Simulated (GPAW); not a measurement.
ZnMo3:

```
Mo Zn
1.0
     3.77866    0.00000    0.00000
     0.00000    3.77866    0.00000
     0.00000    0.00000    3.77866
Mo Zn
3 1
Direct
  0.50000 0.50000 0.00000
  0.50000 0.00000 0.50000
  0.00000 0.50000 0.50000
  0.00000 0.00000 0.00000
```

The cell comes from a database or a generator and needn't be the stable form of this composition.

The cell isn't the ideal one: volume scaled by 0.88.

| Quantity | Value |
| --- | --- |
| Program | GPAW 26.7.0 |
| Task | relaxation of cell and atoms |
| Functional | PBEsol |
| Dispersion | D3(BJ) |
| Potentials or basis | PAW data sets generated in the run's folder for this functional |
| Cutoff | 600 eV |
| Basis | pw |
| k mesh | 7 × 7 × 7 |
| Occupations | methfessel-paxton, width 0.2 eV |
| Spin | no spin polarisation |

At the start: pressure 15.6 GPa; volume 13.49 Å³/atom.

Question: How do energy, volume and symmetry change on relaxing?

Answer: Over 12 steps the energy falls by 35.9 meV/atom and the volume is 14.27 Å³/atom (+5.8 %); space group Pm-3m (No. 221, to 0.05 Å).

The path:
```csv
step,energy change (eV),largest force (eV/Å),pressure (GPa),volume (Å³)
1,0.0000,0.0000,15.60,53.95
2,-0.0470,0.0000,12.58,54.49
3,-0.1081,0.0000,7.38,55.47
4,-0.1425,0.0000,1.31,56.74
5,-0.1294,0.0000,-4.41,58.09
6,-0.1306,0.0000,-4.23,58.05
7,-0.1327,0.0000,-3.89,57.96
8,-0.1354,0.0000,-3.39,57.84
9,-0.1384,0.0000,-2.75,57.68
10,-0.1411,0.0000,-1.99,57.50
11,-0.1430,0.0000,-1.14,57.30
12,-0.1438,0.0000,-0.23,57.09
```

Final structure:
```
Mo Zn
1.0
     3.85052    0.00000    0.00000
     0.00000    3.85052    0.00000
     0.00000    0.00000    3.85052
Mo Zn
3 1
Direct
  0.50000 0.50000 0.00000
  0.50000 0.00000 0.50000
  0.00000 0.50000 0.50000
  0.00000 0.00000 0.00000
```

Caveat: the real-space grid changes only in steps as the cell moves; this smearing can pin the Fermi level at a band edge; pairwise dispersion overbinds metals, which lowers pressure and volume.

The PBEsol+D3(BJ) cell relaxation behind this (4 atoms in its input) needed 5.2 min of wall time on one thread of Arm Neoverse V2. The host was shared with other jobs.
